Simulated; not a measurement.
# InSe: moving one atom along a line, part 2 of 2

The task, for InSe: map the energy as atom 1 (In) is pushed off its site.

DFT PBE, scalar-relativistic, plane waves, PAW.

## 9. At x = 0.067 Å

input.yaml

```yaml
crystal:
  lattice:
    - [4.0499987506, 0.0, 0.0]
    - [-2.0249993753, 3.5074018033, 0.0]
    - [0.0, 0.0, 16.93]
  atoms:
    - { symbol: In, position: [0.3156657504, 0.6578328752, 0.1555424244] }
    - { symbol: In, position: [0.6666666667, 0.3333333333, 0.657] }
    - { symbol: In, position: [0.3333333333, 0.6666666667, 0.343] }
    - { symbol: In, position: [0.6666666667, 0.3333333333, 0.843] }
    - { symbol: Se, position: [0.3333333333, 0.6666666667, 0.602] }
    - { symbol: Se, position: [0.6666666667, 0.3333333333, 0.102] }
    - { symbol: Se, position: [0.3333333333, 0.6666666667, 0.898] }
    - { symbol: Se, position: [0.6666666667, 0.3333333333, 0.398] }
basis:
  ecutwfc: 420
kpoints:
  mp_grid: { grid: [12, 12, 4] }
hamiltonian:
  xc: pbe
scf:
  occupations: { method: gaussian, width: 0.15 }
output:
  forces: true
  stress: true
  eigenvalues: true
  write_density: true
  write_potential: true
  elf: true
  volumetric_format: npy
```

On the command line:

```
$ dft run input.yaml --threads 2 --pin off --max-ram 5120MiB --backend cpu --events-out ev --progress --plain --runs-dir out
```

Log, cut to the lines that bear on the results:

```text
[...]
SCF converged after 9 iterations
Free energy (F): -44269.890034 eV
[...]
E sigma→0 (E₀):  -44269.888596 eV
Entropy (-TS):   -0.002875 eV (-0.359 meV/atom)
Fermi energy:    7.468622 eV
[...]
--- Forces (eV/Å), atoms counted from 1 ---
  atom   1  In     0.61502849     0.35508687     3.05007934
  atom   2  In    -0.00014475    -0.00008357     2.87572217
  atom   3  In    -0.00887656    -0.00512489    -2.91395634
  atom   4  In     0.00023367     0.00013491    -2.88285125
  atom   5  Se    -0.00008513    -0.00004915    -2.00405023
  atom   6  Se    -0.59329984    -0.34254182    -2.14267066
  atom   7  Se    -0.00079813    -0.00046080     2.00981254
  atom   8  Se    -0.01205742    -0.00696135     2.00792391
[...]
--- Stress (GPa, compression-positive) ---
       10.953425       0.432583       0.307746
        0.432583      10.453921       0.177677
        0.307746       0.177677       1.778365
  P = ⅓ Tr σ = 7.7286 GPa (77.286 kbar)
--- Band table (eV; the first three rows and the last of 164) ---
[...]
```

Run time: 66 s. Hardware: 2 threads of Intel Xeon 6975P-C (Granite Rapids), shared host; peak memory 1.9 GiB.

The maps below are laid out on this run's own conventional cell (a, b, c = 7.015, 4.050, 16.930 Å).

Density in a lattice plane of the grid's cell (edges 7.01 and 16.93 Å, at 0.000 of the third edge), which holds In and Se.

Values in e/Å³, 12 rows by 6 columns:
```
 0.02  0.06  0.17  0.34 18.94  0.26
 0.02  0.23 11.40  0.32  0.42  0.11
 0.01  0.07  0.23  0.07  0.02  0.02
 0.02  0.23 11.40  0.32  0.42  0.11
 0.02  0.06  0.17  0.34 19.15  0.26
 0.01  0.02  0.05  0.03  0.05  0.02
 0.02  0.26 19.15  0.34  0.17  0.06
 0.02  0.11  0.42  0.32 11.40  0.23
 0.01  0.02  0.02  0.07  0.22  0.06
 0.02  0.11  0.42  0.38 10.86  0.18
 0.02  0.26 18.94  0.35  0.18  0.06
 0.01  0.02  0.06  0.03  0.06  0.02
```
Columns run along the first of these edges and rows up along the second, over one cell in 6 and 12 even steps from the bottom left corner. Atoms in the plane (fractional): In at (0.66, 0.16), In at (0.33, 0.66), In at (0.67, 0.34), In at (0.33, 0.84), Se at (0.67, 0.60), Se at (0.33, 0.10), Se at (0.67, 0.90), Se at (0.33, 0.40).

ELF in the same plane.

Values, 12 rows by 6 columns:
```
0.01 0.09 0.17 0.71 0.39 0.66
0.02 0.23 0.00 0.23 0.72 0.34
0.02 0.51 0.67 0.38 0.01 0.02
0.02 0.23 0.00 0.23 0.72 0.34
0.01 0.09 0.18 0.71 0.39 0.66
0.00 0.03 0.36 0.03 0.36 0.03
0.01 0.67 0.39 0.71 0.18 0.09
0.02 0.34 0.72 0.23 0.00 0.23
0.02 0.02 0.01 0.40 0.68 0.50
0.02 0.34 0.72 0.22 0.00 0.23
0.01 0.66 0.39 0.70 0.18 0.09
0.00 0.03 0.36 0.03 0.36 0.04
```
Columns run along the first of these edges and rows up along the second, over one cell in 6 and 12 even steps from the bottom left corner. Atoms in the plane (fractional): In at (0.66, 0.16), In at (0.33, 0.66), In at (0.67, 0.34), In at (0.33, 0.84), Se at (0.67, 0.60), Se at (0.33, 0.10), Se at (0.67, 0.90), Se at (0.33, 0.40).

Both are smooth fields of the valence electrons: close to the nuclei they are not physical.

Outside the cores ELF peaks at 0.88 beside Se, off the lines to its neighbours, 0.9 Å from Se; 0.80 in the shell around Se, 0.9 Å from Se; 0.70 on the In–In line, 1.6 Å from In.

## 10. Point x = 0.167 Å

input.yaml: that of step 9 with these lines changed.

```diff
@@ -6,3 +6,3 @@
   atoms:
-    - { symbol: In, position: [0.3156657504, 0.6578328752, 0.1555424244] }
+    - { symbol: In, position: [0.2891776201, 0.6445888101, 0.1533571537] }
     - { symbol: In, position: [0.6666666667, 0.3333333333, 0.657] }
@@ -26,5 +26 @@
   eigenvalues: true
-  write_density: true
-  write_potential: true
-  elf: true
-  volumetric_format: npy
```

On the command line:

```
$ dft run input.yaml --threads 2 --pin off --max-ram 5120MiB --backend cpu --events-out ev --progress --plain --runs-dir out
```

Log, cut to the lines that bear on the results:

```text
Warning: RAYON_NUM_THREADS=2 ignored (pool sized by the plan → 2); use --threads N
[...]
Pseudopotentials: kind: paw
Pseudopotential: In, paw, valence charge 13, recommended cutoff 420 eV (normal), In.paw
Pseudopotential: Se, paw, valence charge 16, recommended cutoff 420 eV (normal), Se.paw
Functional definition: PBE
[...]
Crystal: 8 atoms, lattice volume = 240.490 Å³
Basis set: ecut = 420 eV, 4701 PW (Γ), exchange–correlation on 60×60×240 points (8 copies of the dense FFT grid, shifted against one another)
Bands: 70, of which v1, the nominal top of the filled ones, is band 58 counted from 1 (57 counted from 0)
Symmetry: 2 space group operations
Space group: Cm (ITA 8), of the structure as read, at distance tolerance 6.2e-5 Å
k-points: 164 of 576 (time reversal used)
[...]
SCF converged after 8 iterations
Free energy (F): -44269.642591 eV
[...]
E sigma→0 (E₀):  -44269.640960 eV
Entropy (-TS):   -0.003263 eV (-0.408 meV/atom)
Fermi energy:    7.475495 eV
[...]
--- Forces (eV/Å), atoms counted from 1 ---
  atom   1  In     1.83686498     1.06051449     3.44160900
  atom   2  In    -0.00034827    -0.00020108     2.86920846
  atom   3  In    -0.02278664    -0.01315587    -2.95824025
  atom   4  In     0.00053524     0.00030902    -2.88636348
  atom   5  Se    -0.00020620    -0.00011905    -1.99987020
  atom   6  Se    -1.78348607    -1.02969616    -2.48928028
  atom   7  Se    -0.00185602    -0.00107157     2.01311988
  atom   8  Se    -0.02869772    -0.01656864     2.00976880
[...]
--- Stress (GPa, compression-positive) ---
       12.002762       1.236409       0.907876
        1.236409      10.575079       0.524162
        0.907876       0.524162       1.810926
  P = ⅓ Tr σ = 8.1296 GPa (81.296 kbar)
--- Band table (eV; the first three rows and the last of 164) ---
[...]
```

It took 49 s on 2 threads of Intel Xeon 6975P-C (Granite Rapids), shared host; peak memory 1.9 GiB.

## 11. Point x = 0.100 Å

input.yaml: that of step 10 with these lines changed.

```diff
@@ -6,3 +6,3 @@
   atoms:
-    - { symbol: In, position: [0.2891776201, 0.6445888101, 0.1533571537] }
+    - { symbol: In, position: [0.306845203, 0.6534226015, 0.1548147293] }
     - { symbol: In, position: [0.6666666667, 0.3333333333, 0.657] }
```

On the command line:

```
$ dft run input.yaml --threads 2 --pin off --max-ram 5120MiB --backend cpu --events-out ev --progress --plain --runs-dir out
```

Log, cut to the lines that bear on the results:

```text
[...]
SCF converged after 8 iterations
Free energy (F): -44269.823462 eV
[...]
E sigma→0 (E₀):  -44269.821962 eV
Entropy (-TS):   -0.003001 eV (-0.375 meV/atom)
Fermi energy:    7.471015 eV
[...]
--- Forces (eV/Å), atoms counted from 1 ---
  atom   1  In     0.97813375     0.56472578     3.16006367
  atom   2  In    -0.00021483    -0.00012403     2.87356090
  atom   3  In    -0.01343178    -0.00775484    -2.92951851
  atom   4  In     0.00034109     0.00019693    -2.88407891
  atom   5  Se    -0.00012631    -0.00007292    -2.00266626
  atom   6  Se    -0.94571599    -0.54600938    -2.23681348
  atom   7  Se    -0.00117235    -0.00067685     2.01101142
  atom   8  Se    -0.01780412    -0.01027921     2.00835255
[...]
--- Stress (GPa, compression-positive) ---
       11.259206       0.677422       0.487754
        0.677422      10.476986       0.281605
        0.487754       0.281605       1.776494
  P = ⅓ Tr σ = 7.8376 GPa (78.376 kbar)
--- Band table (eV; the first three rows and the last of 164) ---
[...]
```

Wall time 51 s (2 threads of Intel Xeon 6975P-C (Granite Rapids), shared host); peak memory 1.9 GiB.

## 12. At x = 0.033 Å

input.yaml: that of step 11 with these lines changed.

```diff
@@ -6,3 +6,3 @@
   atoms:
-    - { symbol: In, position: [0.306845203, 0.6534226015, 0.1548147293] }
+    - { symbol: In, position: [0.3245127859, 0.662256393, 0.1562723048] }
     - { symbol: In, position: [0.6666666667, 0.3333333333, 0.657] }
```

On the command line:

```
$ dft run input.yaml --threads 2 --pin off --max-ram 5120MiB --backend cpu --events-out ev --progress --plain --runs-dir out
```

Log, cut to the lines that bear on the results:

```text
[...]
SCF converged after 8 iterations
Free energy (F): -44269.943227 eV
[...]
E sigma→0 (E₀):  -44269.941850 eV
Entropy (-TS):   -0.002754 eV (-0.344 meV/atom)
Fermi energy:    7.466193 eV
[...]
--- Forces (eV/Å), atoms counted from 1 ---
  atom   1  In     0.28945721     0.16711820     2.95722238
  atom   2  In    -0.00007285    -0.00004206     2.87807905
  atom   3  In    -0.00438936    -0.00253420    -2.89741317
  atom   4  In     0.00011896     0.00006868    -2.88165278
  atom   5  Se    -0.00004299    -0.00002482    -2.00567809
  atom   6  Se    -0.27855545    -0.16082407    -2.06652407
  atom   7  Se    -0.00040590    -0.00023434     2.00853226
  atom   8  Se    -0.00610579    -0.00352518     2.00737126
[...]
--- Stress (GPa, compression-positive) ---
       10.684327       0.206953       0.145230
        0.206953      10.445359       0.083849
        0.145230       0.083849       1.791687
  P = ⅓ Tr σ = 7.6405 GPa (76.405 kbar)
--- Band table (eV; the first three rows and the last of 164) ---
[...]
```

It took 52 s on 2 threads of Intel Xeon 6975P-C (Granite Rapids), shared host; peak memory 1.9 GiB.

## 13. The scan collected

All points in order; energies are free energies above the reference cell:

| x (Å) | ΔE (meV/cell) | force on the moved atoms (eV/Å) | pressure (GPa) |
| --- | --- | --- | --- |
| -0.200 | -63.6 | 0.246 | 7.4 |
| -0.133 | -70.0 | -0.073 | 7.4 |
| -0.067 | -51.5 | -0.502 | 7.5 |
| 0.000 | 0.0 | -1.066 | 7.6 |
| 0.033 | 41.0 | -1.405 | 7.6 |
| 0.067 | 94.2 | -1.788 | 7.7 |
| 0.100 | 160.8 | -2.218 | 7.8 |
| 0.133 | 242.5 | -2.701 | 8.0 |
| 0.167 | 341.7 | -3.244 | 8.1 |
| 0.200 | 459.6 | -3.849 | 8.3 |

## 14. Outcome

The summary covers parts 1 to 2.

| quantity | value |
| --- | --- |
| force constant along x, from the points at -0.067, 0 and 0.033 Å | 9.60 eV/Å² |

The undisturbed cell is not the lowest point: the energy is 70.0 meV/cell lower at x = -0.133; the cell was taken as given and not relaxed at this level. Spin polarisation is off in the runs that give these values; a magnetic solution could lie lower.
